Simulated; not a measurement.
# Al2H2Cl2: a spread of methods and bases

Aim: run Al2H2Cl2 under a spread of inputs, and see what each costs and gives.

Method: the settings change from run to run; program: unnamed code, Gaussian basis.

**1. The relaxed structure**

The structure was relaxed beforehand with PBE0-D4 in a triple-zeta def2 set.

SMILES `[AlH2][Al]([Cl])[Cl]`, 6 atoms, charge 0, spin multiplicity 1.

Atoms are counted from 1 here; the program's logs count them from 0.

Bond lengths: Al1–Al2 2.584 Å, Al1–H5 1.587 Å, Al1–H6 1.587 Å, Al2–Cl3 2.101 Å, Al2–Cl4 2.101 Å. Angles: Al2–Al1–H5 120.2°, Al2–Al1–H6 120.0°, H5–Al1–H6 119.7°, Al1–Al2–Cl3 122.2°, Al1–Al2–Cl4 122.5°, Cl3–Al2–Cl4 115.3°.

**2. wB97X-V/aug-cc-pVDZ**

This run has charge -1, multiplicity 2, coordinates scaled by 1.25, high accuracy.

Contents of in.yaml:

```yaml
crystal:
  periodic: [false, false, false]
  atoms:
    - {symbol: Al, position_ang: [-0.989519, 1.323415, -0.542381]}
    - {symbol: Al, position_ang: [0.849443, -1.144215, 0.438443]}
    - {symbol: Cl, position_ang: [2.047911, -1.155517, 2.775081]}
    - {symbol: Cl, position_ang: [1.255868, -3.275196, -1.041167]}
    - {symbol: H, position_ang: [-1.903934, 1.250819, -2.301115]}
    - {symbol: H, position_ang: [-1.207269, 2.920694, 0.613511]}
basis:
  gaussian: {orbitals: aug-cc-pVDZ}
total_charge: -1
magnetization: {spin_polarized: true, initial_magnetization: 1}
hamiltonian: {xc: {name: wB97X-V}}
accuracy: high
output: {forces: true}
```

The run is started by

```
$ dft run in.yaml --threads 2 --pin off --events-out ev --progress --plain --max-ram 4352MiB
```

Standard output, cut to the lines that bear on the results:

```text
Functional definition: wB97X-V
  name "wB97X-V"
  cite "Mardirossian & Head-Gordon, Phys. Chem. Chem. Phys. 16, 9904 (2014) doi:10.1039/C3CP54374A"
  cite "Becke, J. Chem. Phys. 107, 8554 (1997) doi:10.1063/1.475007"
  cite "Vydrov & Van Voorhis, J. Chem. Phys. 133, 244103 (2010) doi:10.1063/1.3521275"
[...]
      + integral(e_c_pw_opposite_spin*poly(b97_u_opposite, cos0, cos1)) + vv10(b, c)
2519 factors; integrals over basis functions are off by at most 3.3e-9 eV
759 factors; integrals over basis functions are off by at most 2.4e-9 eV
[...]
mean field -38268.01469726 eV, -1406.3236011322 hartree, gradient 3.4e-8 eV, S^2 0.773911; 2 other end points of the search recorded, 0 dependent functions left out
[...]
reference -38268.01469720 eV, -1406.3236011300 hartree; 32, 31 occupied and 94, 95 virtual orbitals, 2519 factors
Total energy: -38268.01469720 eV, -1406.3236011300 hartree
Atom 0 at    -0.989519     1.323415    -0.542381 Å, force    -0.663169     0.895463    -0.352126 eV/Å
Atom 1 at     0.849443    -1.144215     0.438443 Å, force     0.589951    -0.787943     0.316989 eV/Å
Atom 2 at     2.047911    -1.155517     2.775081 Å, force    -0.576976    -0.036618    -1.169774 eV/Å
Atom 3 at     1.255868    -3.275196    -1.041167 Å, force    -0.173776     1.039568     0.767237 eV/Å
Atom 4 at    -1.903934     1.250819    -2.301115 Å, force     0.767222     0.297473     1.707841 eV/Å
Atom 5 at    -1.207269     2.920694     0.613511 Å, force     0.056748    -1.407943    -1.270168 eV/Å
Dipole moment:    -0.120614     0.159040    -0.064755 e Å
```

It took 2.6 min on 2 threads of Arm Neoverse V1, shared host; peak memory 1.5 GiB.

Largest force 1.897 eV/Å, ⟨S²⟩ 0.774.

**3. MP2/6-31G**

This run has unrestricted orbitals, correlated electrons set to outside_noble_gas.

Contents of in.yaml:

```yaml
crystal:
  periodic: [false, false, false]
  atoms:
    - {symbol: Al, position_ang: [-0.791616, 1.058732, -0.433905]}
    - {symbol: Al, position_ang: [0.679555, -0.915372, 0.350755]}
    - {symbol: Cl, position_ang: [1.638329, -0.924414, 2.220065]}
    - {symbol: Cl, position_ang: [1.004694, -2.620156, -0.832933]}
    - {symbol: H, position_ang: [-1.523148, 1.000655, -1.840892]}
    - {symbol: H, position_ang: [-0.965815, 2.336555, 0.490809]}
basis:
  gaussian: {orbitals: 6-31G}
magnetization: {spin_polarized: true, initial_magnetization: 0}
hamiltonian: {xc: {name: HF}}
correlation: {method: mp2, electrons: outside_noble_gas}
output: {forces: true}
```

Launched as before.

Standard output, cut to the lines that bear on the results:

```text
Functional definition: HF
  name "HF"
  cite "Fock, Z. Phys. 61, 126 (1930) doi:10.1007/BF01340294"
  parent pbe
[...]
620 factors; integrals over basis functions are off by at most 1.4e-4 eV
[...]
mean field -38204.20075335 eV, -1403.9784819482 hartree, gradient 3.9e-6 eV, S^2 0.000000; 0 other end points of the search recorded, 0 dependent functions left out
20 core orbitals not correlated: weight in the atoms' cores, before any rotation towards them, 1.000 or more for the frozen orbitals, at most 0.000 for the correlated occupied ones
reference -38204.20075335 eV, -1403.9784819482 hartree; 11, 11 occupied and 25, 25 virtual orbitals, 620 factors
second order -3.88944593 eV of doubles, -0.00000000 eV of singles
[...]
Total energy: -38208.09019928 eV, -1404.1214164497 hartree
Atom 0 at    -0.791616     1.058732    -0.433905 Å, force     0.054007    -0.071746     0.028179 eV/Å
Atom 1 at     0.679555    -0.915372     0.350755 Å, force    -1.174982     1.571932    -0.627286 eV/Å
Atom 2 at     1.638329    -0.924414     2.220065 Å, force     0.959475    -0.022137     1.861322 eV/Å
Atom 3 at     1.004694    -2.620156    -0.832933 Å, force     0.331187    -1.704138    -1.172077 eV/Å
Atom 4 at    -1.523148     1.000655    -1.840892 Å, force    -0.145966    -0.032803    -0.296746 eV/Å
Atom 5 at    -0.965815     2.336555     0.490809 Å, force    -0.023720     0.258892     0.206607 eV/Å
Dipole moment:    -0.388318     0.516898    -0.207433 e Å
```

Run time: 1.1 s. Hardware: 2 threads of Arm Neoverse V1, shared host.

Largest force 2.095 eV/Å, dipole 3.26 D, ⟨S²⟩ 0.000.

**4. wB97M-V/x2c-TZVPPall**

Options: charge +1, multiplicity 2, density fitting with cc-pVTZ-jkfit, high accuracy.

in.yaml, as its differences from that of step 3:

```diff
@@ -10,6 +10,6 @@
 basis:
-  gaussian: {orbitals: 6-31G}
-magnetization: {spin_polarized: true, initial_magnetization: 0}
-hamiltonian: {xc: {name: HF}}
-correlation: {method: mp2, electrons: outside_noble_gas}
-output: {forces: true}
+  gaussian: {orbitals: x2c-TZVPPall, fitting: {mean_field: cc-pVTZ-jkfit}}
+total_charge: 1
+magnetization: {spin_polarized: true, initial_magnetization: 1}
+hamiltonian: {xc: {name: wB97M-V}}
+accuracy: high
```

Launched as before.

Standard output, cut to the lines that bear on the results:

```text
Functional definition: wB97M-V
  name "wB97M-V"
  cite "Mardirossian & Head-Gordon, J. Chem. Phys. 144, 214110 (2016) doi:10.1063/1.4952647"
  cite "Becke, J. Chem. Phys. 107, 8554 (1997) doi:10.1063/1.475007"
  cite "Vydrov & Van Voorhis, J. Chem. Phys. 133, 244103 (2010) doi:10.1063/1.3521275"
  # Of w^i u^j: cxij and so on, Table III.
[...]
  gx(w, u) = 1 - cx + cx01*u + cx10*w
  gss(w, u) = css00 + css04*u^4 + css10*w + css20*w^2 + css43*w^4*u^3
  gos(w, u) = cos00 + cos10*w + (cos20 + cos21*u)*w^2 + (cos60 + cos61*u)*w^6
[...]
      + integral(e_c_pw_mod_opposite_spin*gos(b97_w_opposite, b97_u_opposite)) + vv10(b, c)
544 factors; integrals over basis functions are off by at most 1.4e0 eV
544 factors; integrals over basis functions are off by at most 2.7e-6 eV
[...]
mean field -38364.73998734 eV, -1409.8781899801 hartree, gradient 8.3e-8 eV, S^2 0.754386; 4 other end points of the search recorded, 0 dependent functions left out
reference -38364.73999254 eV, -1409.8781901712 hartree; 31, 30 occupied and 165, 166 virtual orbitals, 544 factors
Total energy: -38364.73999254 eV, -1409.8781901712 hartree
Relativity: scalar
```

Wall time 84 s (2 threads of Arm Neoverse V1, shared host); peak memory 1.4 GiB.

⟨S²⟩ 0.754.

**5. SPW92/def2-SVP**

Options: charge +1, multiplicity 2, atoms shaken by 0.15 Å, a grid of angular degree 47, a point charge of 1.00 e beside it.

Contents of in.yaml:

```yaml
crystal:
  periodic: [false, false, false]
  atoms:
    - {symbol: Al, position_ang: [-0.836278, 0.786700, -0.251847]}
    - {symbol: Al, position_ang: [0.675556, -1.026611, 0.361528]}
    - {symbol: Cl, position_ang: [1.807617, -0.869946, 2.375537]}
    - {symbol: Cl, position_ang: [0.979721, -2.465720, -0.836167]}
    - {symbol: H, position_ang: [-1.586411, 1.085215, -2.126557]}
    - {symbol: H, position_ang: [-1.278003, 2.618612, 0.588526]}
basis:
  gaussian: {orbitals: def2-SVP, final_grid: {core_spheres: 20, valence_spheres: 16, degree: 47}, point_charges: [{charge: 1.00, position_ang: [6.588, -0.132, 0.571]}]}
total_charge: 1
magnetization: {spin_polarized: true, initial_magnetization: 1}
hamiltonian: {xc: {name: SPW92}}
output: {forces: true}
```

Same command.

Standard output, cut to the lines that bear on the results:

```text
Functional definition: SPW92
  name "SPW92"
  cite "Dirac, Proc. Camb. Phil. Soc. 26, 376 (1930) doi:10.1017/S0305004100016108"
  cite "Slater, Phys. Rev. 81, 385 (1951) doi:10.1103/PhysRev.81.385"
  cite "Perdew & Wang, Phys. Rev. B 45, 13244 (1992) doi:10.1103/PhysRevB.45.13244"
[...]
892 factors; their error is unknown
[...]
mean field -38110.33716333 eV, -1400.5290586382 hartree, gradient 3.7e-6 eV, S^2 0.766123; 8 other end points of the search recorded, 0 dependent functions left out
[...]
reference -38110.33720139 eV, -1400.5290600368 hartree; 31, 30 occupied and 51, 52 virtual orbitals, 892 factors
Total energy: -38110.33720139 eV, -1400.5290600368 hartree
Atom 0 at    -0.836278     0.786700    -0.251847 Å, force    -1.288554     2.447181    -0.607491 eV/Å
Atom 1 at     0.675556    -1.026611     0.361528 Å, force     0.865197     2.433151     4.997193 eV/Å
Atom 2 at     1.807617    -0.869946     2.375537 Å, force    -1.166276     0.000635    -2.094887 eV/Å
Atom 3 at     0.979721    -2.465720    -0.836167 Å, force     0.741967    -3.331345    -2.799234 eV/Å
Atom 4 at    -1.586411     1.085215    -2.126557 Å, force     0.396167    -0.021022     1.375350 eV/Å
Atom 5 at    -1.278003     2.618612     0.588526 Å, force     0.205736    -1.515626    -0.919169 eV/Å
Dipole moment:    -1.477991     1.231669    -0.792051 e Å
```

Wall time 4.4 s (2 threads of Arm Neoverse V1, shared host).

Largest force 5.625 eV/Å, ⟨S²⟩ 0.766.

**6. BHLYP/def2-TZVPP**

This run has density fitting with cc-pVTZ-jkfit, D4 dispersion, the search for lower states set to light.

Contents of in.yaml:

```yaml
crystal:
  periodic: [false, false, false]
  atoms:
    - {symbol: Al, position_ang: [-0.791616, 1.058732, -0.433905]}
    - {symbol: Al, position_ang: [0.679555, -0.915372, 0.350755]}
    - {symbol: Cl, position_ang: [1.638329, -0.924414, 2.220065]}
    - {symbol: Cl, position_ang: [1.004694, -2.620156, -0.832933]}
    - {symbol: H, position_ang: [-1.523148, 1.000655, -1.840892]}
    - {symbol: H, position_ang: [-0.965815, 2.336555, 0.490809]}
basis:
  gaussian: {orbitals: def2-TZVPP, fitting: {mean_field: cc-pVTZ-jkfit}}
hamiltonian: {xc: {name: BHLYP}, dispersion: d4}
scf: {lower_state_search: light}
output: {forces: true}
```

Same command.

Standard output, cut to the lines that bear on the results:

```text
Functional definition: BHLYP
  name "BHLYP"
  cite "Becke, J. Chem. Phys. 98, 1372 (1993) doi:10.1063/1.464304"
  cite "Becke, Phys. Rev. A 38, 3098 (1988) doi:10.1103/PhysRevA.38.3098"
  cite "Lee, Yang & Parr, Phys. Rev. B 37, 785 (1988) doi:10.1103/PhysRevB.37.785"
[...]
544 factors; integrals over basis functions are off by at most 1.4e0 eV
[...]
mean field -38276.45237250 eV, -1406.6336799781 hartree, gradient 5.8e-5 eV, S^2 0.000000; 0 other end points of the search recorded, 0 dependent functions left out
[...]
reference -38276.45257800 eV, -1406.6336875301 hartree; 31, 31 occupied and 165, 165 virtual orbitals, 544 factors
Total energy: -38276.68918966 eV, -1406.6423828483 hartree
Atom 0 at    -0.791616     1.058732    -0.433905 Å, force    -0.079361     0.108869    -0.042440 eV/Å
Atom 1 at     0.679555    -0.915372     0.350755 Å, force     0.003561    -0.000941     0.001382 eV/Å
Atom 2 at     1.638329    -0.924414     2.220065 Å, force    -0.035767    -0.006893    -0.074247 eV/Å
Atom 3 at     1.004694    -2.620156    -0.832933 Å, force    -0.009510     0.064416     0.050594 eV/Å
Atom 4 at    -1.523148     1.000655    -1.840892 Å, force     0.101191     0.014309     0.203735 eV/Å
Atom 5 at    -0.965815     2.336555     0.490809 Å, force     0.019886    -0.179760    -0.139024 eV/Å
Dipole moment:    -0.234077     0.310714    -0.125086 e Å
```

It took 2.7 s on 2 threads of Arm Neoverse V1, shared host.

Largest force 0.228 eV/Å, dipole 1.96 D.

**7. PBEsol/aug-cc-pVDZ**

Options: a grid of angular degree 11.

in.yaml, as its differences from that of step 6:

```diff
@@ -10,5 +10,4 @@
 basis:
-  gaussian: {orbitals: def2-TZVPP, fitting: {mean_field: cc-pVTZ-jkfit}}
-hamiltonian: {xc: {name: BHLYP}, dispersion: d4}
-scf: {lower_state_search: light}
+  gaussian: {orbitals: aug-cc-pVDZ, final_grid: {core_spheres: 5, valence_spheres: 4, degree: 11}}
+hamiltonian: {xc: {name: PBEsol}}
 output: {forces: true}
```

The command is unchanged.

Standard output, cut to the lines that bear on the results:

```text
Functional definition: PBEsol
  name "PBEsol"
  cite "Perdew et al., Phys. Rev. Lett. 100, 136406 (2008) doi:10.1103/PhysRevLett.100.136406"
  cite "Perdew, Burke & Ernzerhof, Phys. Rev. Lett. 77, 3865 (1996) doi:10.1103/PhysRevLett.77.3865"
  parent pbesol
[...]
1426 factors; their error is unknown
[...]
mean field -38193.30490802 eV, -1403.5780670177 hartree, gradient 2.3e-5 eV, S^2 0.000000; 0 other end points of the search recorded, 0 dependent functions left out
[...]
reference -38193.30498206 eV, -1403.5780697387 hartree; 31, 31 occupied and 95, 95 virtual orbitals, 1426 factors
Total energy: -38193.30498206 eV, -1403.5780697387 hartree
Atom 0 at    -0.791616     1.058732    -0.433905 Å, force     0.196030    -0.259303     0.107055 eV/Å
Atom 1 at     0.679555    -0.915372     0.350755 Å, force    -0.378414     0.501716    -0.209090 eV/Å
Atom 2 at     1.638329    -0.924414     2.220065 Å, force     0.276546     0.046123     0.597610 eV/Å
Atom 3 at     1.004694    -2.620156    -0.832933 Å, force     0.075046    -0.515212    -0.406824 eV/Å
Atom 4 at    -1.523148     1.000655    -1.840892 Å, force    -0.133594     0.000822    -0.238412 eV/Å
Atom 5 at    -0.965815     2.336555     0.490809 Å, force    -0.035615     0.225854     0.149661 eV/Å
Dipole moment:    -0.237748     0.316044    -0.127131 e Å
```

It took 1.3 s on 2 threads of Arm Neoverse V1, shared host.

Largest force 0.662 eV/Å, dipole 2.00 D.

**8. PBE/def2-TZVPD**

Options: finite nuclei, a point charge of -1.00 e beside it, relativity set to none.

in.yaml, as its differences from that of step 7:

```diff
@@ -10,4 +10,4 @@
 basis:
-  gaussian: {orbitals: aug-cc-pVDZ, final_grid: {core_spheres: 5, valence_spheres: 4, degree: 11}}
-hamiltonian: {xc: {name: PBEsol}}
+  gaussian: {orbitals: def2-TZVPD, nuclear_model: gaussian, point_charges: [{charge: -1.00, position_ang: [5.670, -0.177, 0.105]}]}
+hamiltonian: {xc: {name: PBE}, pseudopotentials: {relativity: none}}
 output: {forces: true}
```

Same command.

Standard output, cut to the lines that bear on the results:

```text
Functional definition: PBE
  name "PBE"
  cite "Perdew, Burke & Ernzerhof, Phys. Rev. Lett. 77, 3865 (1996) doi:10.1103/PhysRevLett.77.3865"
  parent pbe
[...]
1190 factors; their error is unknown
[...]
mean field -38258.51891102 eV, -1405.9746374244 hartree, gradient 3.8e-5 eV, S^2 0.000000; 0 other end points of the search recorded, 0 dependent functions left out
[...]
reference -38258.51898151 eV, -1405.9746400149 hartree; 31, 31 occupied and 165, 165 virtual orbitals, 1190 factors
Total energy: -38258.51898151 eV, -1405.9746400149 hartree
Atom 0 at    -0.791616     1.058732    -0.433905 Å, force     0.242890    -0.208104     0.087379 eV/Å
Atom 1 at     0.679555    -0.915372     0.350755 Å, force     0.318589     0.183108     0.090286 eV/Å
Atom 2 at     1.638329    -0.924414     2.220065 Å, force    -0.104142     0.003967     0.164879 eV/Å
Atom 3 at     1.004694    -2.620156    -0.832933 Å, force    -0.099182    -0.260518    -0.198884 eV/Å
Atom 4 at    -1.523148     1.000655    -1.840892 Å, force    -0.151697     0.064290    -0.171466 eV/Å
Atom 5 at    -0.965815     2.336555     0.490809 Å, force    -0.098387     0.182153     0.060871 eV/Å
Dipole moment:     0.133662     0.290711    -0.097181 e Å
```

Run time: 3.8 s. Hardware: 2 threads of Arm Neoverse V1, shared host.

Largest force 0.378 eV/Å, dipole 1.61 D.

**9. LC-wPBE/def2-SVPD**

This run has atoms shaken by 0.15 Å.

Contents of in.yaml:

```yaml
crystal:
  periodic: [false, false, false]
  atoms:
    - {symbol: Al, position_ang: [-0.815540, 1.016336, -0.674463]}
    - {symbol: Al, position_ang: [0.556569, -0.824353, -0.038973]}
    - {symbol: Cl, position_ang: [1.612043, -0.845913, 2.395312]}
    - {symbol: Cl, position_ang: [1.011494, -2.659808, -0.721137]}
    - {symbol: H, position_ang: [-1.491218, 0.983965, -1.718957]}
    - {symbol: H, position_ang: [-1.002346, 2.524957, 0.857390]}
basis:
  gaussian: {orbitals: def2-SVPD}
hamiltonian: {xc: {name: LC-wPBE}}
output: {forces: true}
```

Launched as before.

Standard output, cut to the lines that bear on the results:

```text
Functional definition: LC-wPBE
  name "LC-wPBE"
  cite "Vydrov & Scuseria, J. Chem. Phys. 125, 234109 (2006) doi:10.1063/1.2409292"
  cite "Heyd & Scuseria, J. Chem. Phys. 120, 7274 (2004) doi:10.1063/1.1668634"
  cite "Ernzerhof & Perdew, J. Chem. Phys. 109, 3313 (1998) doi:10.1063/1.476928"
  cite "Perdew, Burke & Ernzerhof, Phys. Rev. Lett. 77, 3865 (1996) doi:10.1103/PhysRevLett.77.3865"
  parent pbe
[...]
1138 factors; their error is unknown
498 factors; integrals over basis functions are off by at most 3.9e-5 eV
[...]
mean field -38247.89698673 eV, -1405.5842889067 hartree, gradient 4.5e-5 eV, S^2 0.000000; 0 other end points of the search recorded, 0 dependent functions left out
[...]
reference -38247.89698674 eV, -1405.5842889070 hartree; 31, 31 occupied and 87, 87 virtual orbitals, 1138 factors
Total energy: -38247.89698674 eV, -1405.5842889070 hartree
Atom 0 at    -0.815540     1.016336    -0.674463 Å, force     3.759248     3.434612     9.602695 eV/Å
Atom 1 at     0.556569    -0.824353    -0.038973 Å, force     1.963313    -0.162897     3.976744 eV/Å
Atom 2 at     1.612043    -0.845913     2.395312 Å, force    -1.173670     0.199182    -2.624691 eV/Å
Atom 3 at     1.011494    -2.659808    -0.721137 Å, force     0.281596    -1.383462    -0.797605 eV/Å
Atom 4 at    -1.491218     0.983965    -1.718957 Å, force    -5.109149    -0.000159    -7.916034 eV/Å
Atom 5 at    -1.002346     2.524957     0.857390 Å, force     0.278662    -2.087277    -2.241109 eV/Å
Dipole moment:    -0.551717     0.257480    -1.221845 e Å
```

Wall time 2.8 s (2 threads of Arm Neoverse V1, shared host).

Largest force 10.869 eV/Å, dipole 6.56 D.

**10. SPW92/6-31++G****

Set apart from the defaults: multiplicity 3, restricted open-shell orbitals.

Contents of in.yaml:

```yaml
crystal:
  periodic: [false, false, false]
  atoms:
    - {symbol: Al, position_ang: [-0.791616, 1.058732, -0.433905]}
    - {symbol: Al, position_ang: [0.679555, -0.915372, 0.350755]}
    - {symbol: Cl, position_ang: [1.638329, -0.924414, 2.220065]}
    - {symbol: Cl, position_ang: [1.004694, -2.620156, -0.832933]}
    - {symbol: H, position_ang: [-1.523148, 1.000655, -1.840892]}
    - {symbol: H, position_ang: [-0.965815, 2.336555, 0.490809]}
basis:
  gaussian: {orbitals: "6-31++G**"}
magnetization: {spin_polarized: false, initial_magnetization: 2}
hamiltonian: {xc: {name: SPW92}}
```

The command is unchanged.

Standard output:

```text
Functional definition: SPW92
  name "SPW92"
  cite "Dirac, Proc. Camb. Phil. Soc. 26, 376 (1930) doi:10.1017/S0305004100016108"
  cite "Slater, Phys. Rev. 81, 385 (1951) doi:10.1103/PhysRev.81.385"
  cite "Perdew & Wang, Phys. Rev. B 45, 13244 (1992) doi:10.1103/PhysRevB.45.13244"
  exchange = slater_x
  correlation = pw_c
1058 factors; their error is unknown
mean field evaluation 1: about -38130.3120 eV, gradient 2.0e1 eV
mean field evaluation 2: about -38124.8670 eV, gradient 3.0e1 eV
mean field evaluation 4: about -38131.9432 eV, gradient 2.5e0 eV
mean field evaluation 8: about -38131.9907 eV, gradient 1.9e-1 eV
mean field evaluation 16: about -38131.9203 eV, gradient 6.9e-5 eV
mean field evaluation 32: about -38130.3879 eV, gradient 7.3e-1 eV
mean field -38131.92032146 eV, -1401.3222250698 hartree, gradient 7.0e-5 eV, S^2 2.000000; 5 other end points of the search recorded, 0 dependent functions left out
reference -38131.92039067 eV, -1401.3222276130 hartree; 32, 30 occupied and 72, 74 virtual orbitals, 1058 factors
Total energy: -38131.92039067 eV, -1401.3222276130 hartree
```

It took 3.6 s on 2 threads of Arm Neoverse V1, shared host.

**11. All runs side by side**

```tsv
level	charge	multiplicity	geometry	functions	energy (eV)	time
wB97X-V/aug-cc-pVDZ	-1	2	scaled	126	-38268.015	2.6 min
MP2/6-31G	0	1	relaxed	56	-38208.090	1.1 s
wB97M-V/x2c-TZVPPall	1	2	relaxed	196	-38364.740	84 s
SPW92/def2-SVP	1	2	shaken, point charge	82	-38110.337	4.4 s
BHLYP/def2-TZVPP	0	1	relaxed	196	-38276.689	2.7 s
PBEsol/aug-cc-pVDZ	0	1	relaxed	126	-38193.305	1.3 s
PBE/def2-TZVPD	0	1	relaxed, point charge	196	-38258.519	3.8 s
LC-wPBE/def2-SVPD	0	1	shaken	118	-38247.897	2.8 s
SPW92/6-31++G**	0	3	relaxed	104	-38131.920	3.6 s
```

**12. Results**

| quantity | value |
| --- | --- |
| runs | 9 |
| quickest | MP2/6-31G, 1.1 s |
| slowest | wB97X-V/aug-cc-pVDZ, 2.6 min |
| spread of total energies, same state and geometry | 83.4 eV |
| dipole, same state and geometry | 1.96 to 3.26 D |

In words: Run time spans a factor of 134, from MP2/6-31G to wB97X-V/aug-cc-pVDZ. The jobs differ in tasks and options as well as level. The totals spread over 83 eV; they can't be compared across methods or bases. At the PBE0-D4/def2-TZVP geometry and in the same state, runs without warnings or point charges leave forces up to 2.09 eV/Å (MP2/6-31G), against 10.9 eV/Å where the atoms were moved. At that geometry and state the dipole changes by 66 % between the lowest and highest value.
